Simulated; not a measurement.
# GaP2H5: single points with varied inputs, part 2 of 2

Gaussian basis; the settings change from run to run. The steps go on from the part before.

## Step 7: B2GP-PLYP/aug-cc-pVTZ

Set apart from the defaults: atoms shaken by 0.08 Å, density fitting with cc-pVTZ-jkfit.

Input file in.yaml:

```yaml
crystal:
  periodic: [false, false, false]
  atoms:
    - {symbol: P, position_ang: [-0.753814, 0.404560, -0.861280]}
    - {symbol: P, position_ang: [0.401811, 1.291908, 0.700601]}
    - {symbol: Ga, position_ang: [1.015377, -0.982637, 0.643507]}
    - {symbol: H, position_ang: [-2.018814, 0.779530, -0.770603]}
    - {symbol: H, position_ang: [-0.499930, 0.996005, -2.084367]}
    - {symbol: H, position_ang: [-0.431412, 1.061188, 1.753088]}
    - {symbol: H, position_ang: [2.072923, -1.263545, -0.686196]}
    - {symbol: H, position_ang: [0.186374, -2.098683, 1.495959]}
basis:
  gaussian: {orbitals: aug-cc-pVTZ, fitting: {mean_field: cc-pVTZ-jkfit}}
hamiltonian: {xc: {name: B2GP-PLYP}}
```

Started as:

```sh
$ dft run in.yaml --threads 2 --pin off --events-out ev --progress --plain --max-ram 4352MiB
```

Standard output, cut to the lines that bear on the results:

```text
Functional definition: B2GP-PLYP
  name "B2GP-PLYP"
  cite "Karton, Tarnopolsky, Lamère, Schatz & Martin, J. Phys. Chem. A 112, 12868 (2008) doi:10.1021/jp801805p"
  cite "Becke, Phys. Rev. A 38, 3098 (1988) doi:10.1103/PhysRevA.38.3098"
  cite "Lee, Yang & Parr, Phys. Rev. B 37, 785 (1988) doi:10.1103/PhysRevB.37.785"
[...]
599 factors; integrals over basis functions are off by at most 7.4e-1 eV
[...]
mean field -71008.68106879 eV, -2609.5208978652 hartree, gradient 7.6e-6 eV, S^2 0.000000; 0 other end points of the search recorded, 0 dependent functions left out
19 core orbitals not correlated: weight in the atoms' cores, before any rotation towards them, 1.000 or more for the frozen orbitals, at most 0.000 for the correlated occupied ones
reference -71008.68121859 eV, -2609.5209033702 hartree; 14, 14 occupied and 241, 241 virtual orbitals, 599 factors
second order -15.94004019 eV of doubles, -0.00000000 eV of singles
Total energy: -71014.41963305 eV, -2609.7317862123 hartree
```

Wall time 9 s (2 threads of Arm Neoverse V2, shared host); peak memory 0.47 GiB.

## Step 8: revPBE/def2-SVP

This run has D4 dispersion.

Input file in.yaml:

```yaml
crystal:
  periodic: [false, false, false]
  atoms:
    - {symbol: P, position_ang: [-0.729543, 0.271759, -0.929538]}
    - {symbol: P, position_ang: [0.486656, 1.285627, 0.649359]}
    - {symbol: Ga, position_ang: [0.961684, -1.021702, 0.514780]}
    - {symbol: H, position_ang: [-2.026310, 0.772094, -0.690246]}
    - {symbol: H, position_ang: [-0.400388, 1.041232, -2.065874]}
    - {symbol: H, position_ang: [-0.543337, 1.067390, 1.605885]}
    - {symbol: H, position_ang: [2.064757, -1.405023, -0.525316]}
    - {symbol: H, position_ang: [0.186491, -2.011378, 1.440942]}
basis:
  gaussian: {orbitals: def2-SVP}
hamiltonian: {xc: {name: revPBE}, dispersion: d4}
output: {forces: true}
```

Same command.

Standard output, cut to the lines that bear on the results:

```text
Functional definition: revPBE
  name "revPBE"
  cite "Zhang & Yang, Phys. Rev. Lett. 80, 890 (1998) doi:10.1103/PhysRevLett.80.890"
  cite "Perdew, Burke & Ernzerhof, Phys. Rev. Lett. 77, 3865 (1996) doi:10.1103/PhysRevLett.77.3865"
[...]
1059 factors; their error is unknown
[...]
mean field -71016.78761492 eV, -2609.8188079407 hartree, gradient 3.1e-5 eV, S^2 0.000000; 0 other end points of the search recorded, 0 dependent functions left out
[...]
reference -71016.78766128 eV, -2609.8188096446 hartree; 33, 33 occupied and 60, 60 virtual orbitals, 1059 factors
Total energy: -71017.38052224 eV, -2609.8405968827 hartree
Atom 0 at    -0.729543     0.271759    -0.929538 Å, force    -0.013476    -0.594465    -0.115039 eV/Å
Atom 1 at     0.486656     1.285627     0.649359 Å, force     0.506898     0.573190     0.061069 eV/Å
Atom 2 at     0.961684    -1.021702     0.514780 Å, force     0.101058    -0.156867     0.062152 eV/Å
Atom 3 at    -2.026310     0.772094    -0.690246 Å, force    -0.402683     0.161829     0.073607 eV/Å
Atom 4 at    -0.400388     1.041232    -2.065874 Å, force     0.103746     0.242654    -0.340353 eV/Å
Atom 5 at    -0.543337     1.067390     1.605885 Å, force    -0.307620    -0.059965     0.289192 eV/Å
Atom 6 at     2.064757    -1.405023    -0.525316 Å, force     0.127512    -0.038175    -0.142517 eV/Å
Atom 7 at     0.186491    -2.011378     1.440942 Å, force    -0.115434    -0.128201     0.111889 eV/Å
Dipole moment:    -0.275633     0.117987    -0.098692 e Å
```

Wall time 1.2 s (2 threads of Arm Neoverse V2, shared host).

Largest force 0.768 eV/Å, dipole 1.52 D.

## Step 9: B2GP-PLYP/def2-TZVPD

This run has multiplicity 3.

in.yaml: that of step 8 with these lines changed.

```diff
@@ -12,4 +12,5 @@
 basis:
-  gaussian: {orbitals: def2-SVP}
-hamiltonian: {xc: {name: revPBE}, dispersion: d4}
+  gaussian: {orbitals: def2-TZVPD}
+magnetization: {spin_polarized: true, initial_magnetization: 2}
+hamiltonian: {xc: {name: B2GP-PLYP}}
 output: {forces: true}
```

Same command.

Standard output, cut to the lines that bear on the results:

```text
Functional definition: B2GP-PLYP
  name "B2GP-PLYP"
  cite "Karton, Tarnopolsky, Lamère, Schatz & Martin, J. Phys. Chem. A 112, 12868 (2008) doi:10.1021/jp801805p"
  cite "Becke, Phys. Rev. A 38, 3098 (1988) doi:10.1103/PhysRevA.38.3098"
  cite "Lee, Yang & Parr, Phys. Rev. B 37, 785 (1988) doi:10.1103/PhysRevB.37.785"
[...]
1256 factors; integrals over basis functions are off by at most 9.3e-4 eV
[...]
mean field -71003.83321884 eV, -2609.3427426656 hartree, gradient 6.8e-6 eV, S^2 2.023886; 6 other end points of the search recorded, 0 dependent functions left out
19 core orbitals not correlated: weight in the atoms' cores, before any rotation towards them, 1.000 or more for the frozen orbitals, at most 0.000 for the correlated occupied ones
reference -71003.83335962 eV, -2609.3427478392 hartree; 15, 13 occupied and 151, 153 virtual orbitals, 1256 factors
second order -17.11198966 eV of doubles, -0.00000000 eV of singles
[...]
Total energy: -71009.99367590 eV, -2609.5691352868 hartree
Atom 0 at    -0.729543     0.271759    -0.929538 Å, force    -1.699134    -0.597909    -1.996931 eV/Å
Atom 1 at     0.486656     1.285627     0.649359 Å, force     0.554146     1.273269     1.761926 eV/Å
Atom 2 at     0.961684    -1.021702     0.514780 Å, force     0.125963    -0.997822    -0.508378 eV/Å
Atom 3 at    -2.026310     0.772094    -0.690246 Å, force     0.216298    -0.084373     0.406136 eV/Å
Atom 4 at    -0.400388     1.041232    -2.065874 Å, force     0.451490    -0.140211     0.166202 eV/Å
Atom 5 at    -0.543337     1.067390     1.605885 Å, force     0.120616     0.231164    -0.202591 eV/Å
Atom 6 at     2.064757    -1.405023    -0.525316 Å, force     0.018764     0.095125     0.157343 eV/Å
Atom 7 at     0.186491    -2.011378     1.440942 Å, force     0.211857     0.220757     0.216292 eV/Å
Dipole moment:    -0.128293     0.174559     0.001965 e Å
```

Wall time 50 s (2 threads of Arm Neoverse V2, shared host); peak memory 0.98 GiB.

Largest force 2.689 eV/Å, dipole 1.04 D, ⟨S²⟩ 2.024.

## Step 10: B2PLYP/cc-pVTZ-DK

Options: density fitting with cc-pVTZ-jkfit, high accuracy.

in.yaml: that of step 9 with these lines changed.

```diff
@@ -12,5 +12,5 @@
 basis:
-  gaussian: {orbitals: def2-TZVPD}
-magnetization: {spin_polarized: true, initial_magnetization: 2}
-hamiltonian: {xc: {name: B2GP-PLYP}}
+  gaussian: {orbitals: cc-pVTZ-DK, fitting: {mean_field: cc-pVTZ-jkfit}}
+hamiltonian: {xc: {name: B2PLYP}}
+accuracy: high
 output: {forces: true}
```

The command is unchanged.

Standard output, cut to the lines that bear on the results:

```text
Functional definition: B2PLYP
  name "B2PLYP"
  cite "Grimme, J. Chem. Phys. 124, 034108 (2006) doi:10.1063/1.2148954"
  cite "Becke, Phys. Rev. A 38, 3098 (1988) doi:10.1103/PhysRevA.38.3098"
  cite "Lee, Yang & Parr, Phys. Rev. B 37, 785 (1988) doi:10.1103/PhysRevB.37.785"
[...]
599 factors; integrals over basis functions are off by at most 7.2e-1 eV
[...]
mean field -71577.35247032 eV, -2630.4191864122 hartree, gradient 4.8e-8 eV, S^2 0.000000; 0 other end points of the search recorded, 0 dependent functions left out
19 core orbitals not correlated: weight in the atoms' cores, before any rotation towards them, 1.000 or more for the frozen orbitals, at most 0.000 for the correlated occupied ones
reference -71577.35249754 eV, -2630.4191874126 hartree; 14, 14 occupied and 148, 148 virtual orbitals, 599 factors
second order -16.81481376 eV of doubles, -0.00000000 eV of singles
[...]
Total energy: -71581.89249726 eV, -2630.5860293248 hartree
Relativity: scalar
Atom 0 at    -0.729543     0.271759    -0.929538 Å, force    -0.296015    -0.006249    -0.338655 eV/Å
Atom 1 at     0.486656     1.285627     0.649359 Å, force     0.098602     0.095691     0.245744 eV/Å
Atom 2 at     0.961684    -1.021702     0.514780 Å, force     0.145266    -0.230896     0.073544 eV/Å
Atom 3 at    -2.026310     0.772094    -0.690246 Å, force     0.069978    -0.017421    -0.017771 eV/Å
Atom 4 at    -0.400388     1.041232    -2.065874 Å, force    -0.022164    -0.040319     0.061966 eV/Å
Atom 5 at    -0.543337     1.067390     1.605885 Å, force     0.053216     0.021622    -0.030013 eV/Å
Atom 6 at     2.064757    -1.405023    -0.525316 Å, force    -0.170195     0.042003     0.157199 eV/Å
Atom 7 at     0.186491    -2.011378     1.440942 Å, force     0.121311     0.135569    -0.152012 eV/Å
Dipole moment:    -0.219519     0.100942    -0.079893 e Å
```

Wall time 24 s (2 threads of Arm Neoverse V2, shared host); peak memory 0.52 GiB.

Largest force 0.450 eV/Å, dipole 1.22 D.

## Step 11: The runs in one table

| level | charge | multiplicity | geometry | functions | energy (eV) | time |
| --- | --- | --- | --- | --- | --- | --- |
| CCSD(T)/def2-SVPD | 1 | 2 | shaken | 126 | -70948.742 | 53 s |
| RPA/aug-cc-pVTZ | 0 | 1 | scaled | 274 | -70967.550 | 11 s |
| SVWN5/def2-TZVPD | 0 | 1 | shaken | 185 | -70884.969 | 11 s |
| PBE0-DH/6-31G* | -1 | 2 | relaxed | 83 | -71008.869 | 30 s |
| CCSD/def2-SVPD | 0 | 1 | relaxed | 126 | -70960.431 | 26 s |
| B2GP-PLYP/aug-cc-pVTZ | 0 | 1 | shaken | 274 | -71014.420 | 9 s |
| revPBE/def2-SVP | 0 | 1 | relaxed | 93 | -71017.381 | 1.2 s |
| B2GP-PLYP/def2-TZVPD | 0 | 3 | relaxed | 185 | -71009.994 | 50 s |
| B2PLYP/cc-pVTZ-DK | 0 | 1 | relaxed | 181 | -71581.892 | 24 s |

## Step 12: Outcome

The summary covers parts 1 to 2.

```
                                         quantity                    value
                                             runs                        9
                                         quickest   revPBE/def2-SVP, 1.2 s
                                          slowest  CCSD(T)/def2-SVPD, 53 s
spread of total energies, same state and geometry                 621.5 eV
                  dipole, same state and geometry           1.22 to 1.52 D
```

What this shows: CCSD(T)/def2-SVPD took 44 times as long as revPBE/def2-SVP. The jobs differ in tasks and options as well as level. The totals spread over 621 eV; they can't be compared across methods or bases. Some of these runs are scalar-relativistic and others not, which shifts the totals of all-electron atoms past neon by eV; core potentials, where a basis has them, take the core out of the total altogether. At the PBE0-D4/def2-TZVP geometry and in the same state, runs without warnings or point charges leave forces up to 0.77 eV/Å (revPBE/def2-SVP), against 8.3 eV/Å where the atoms were moved.
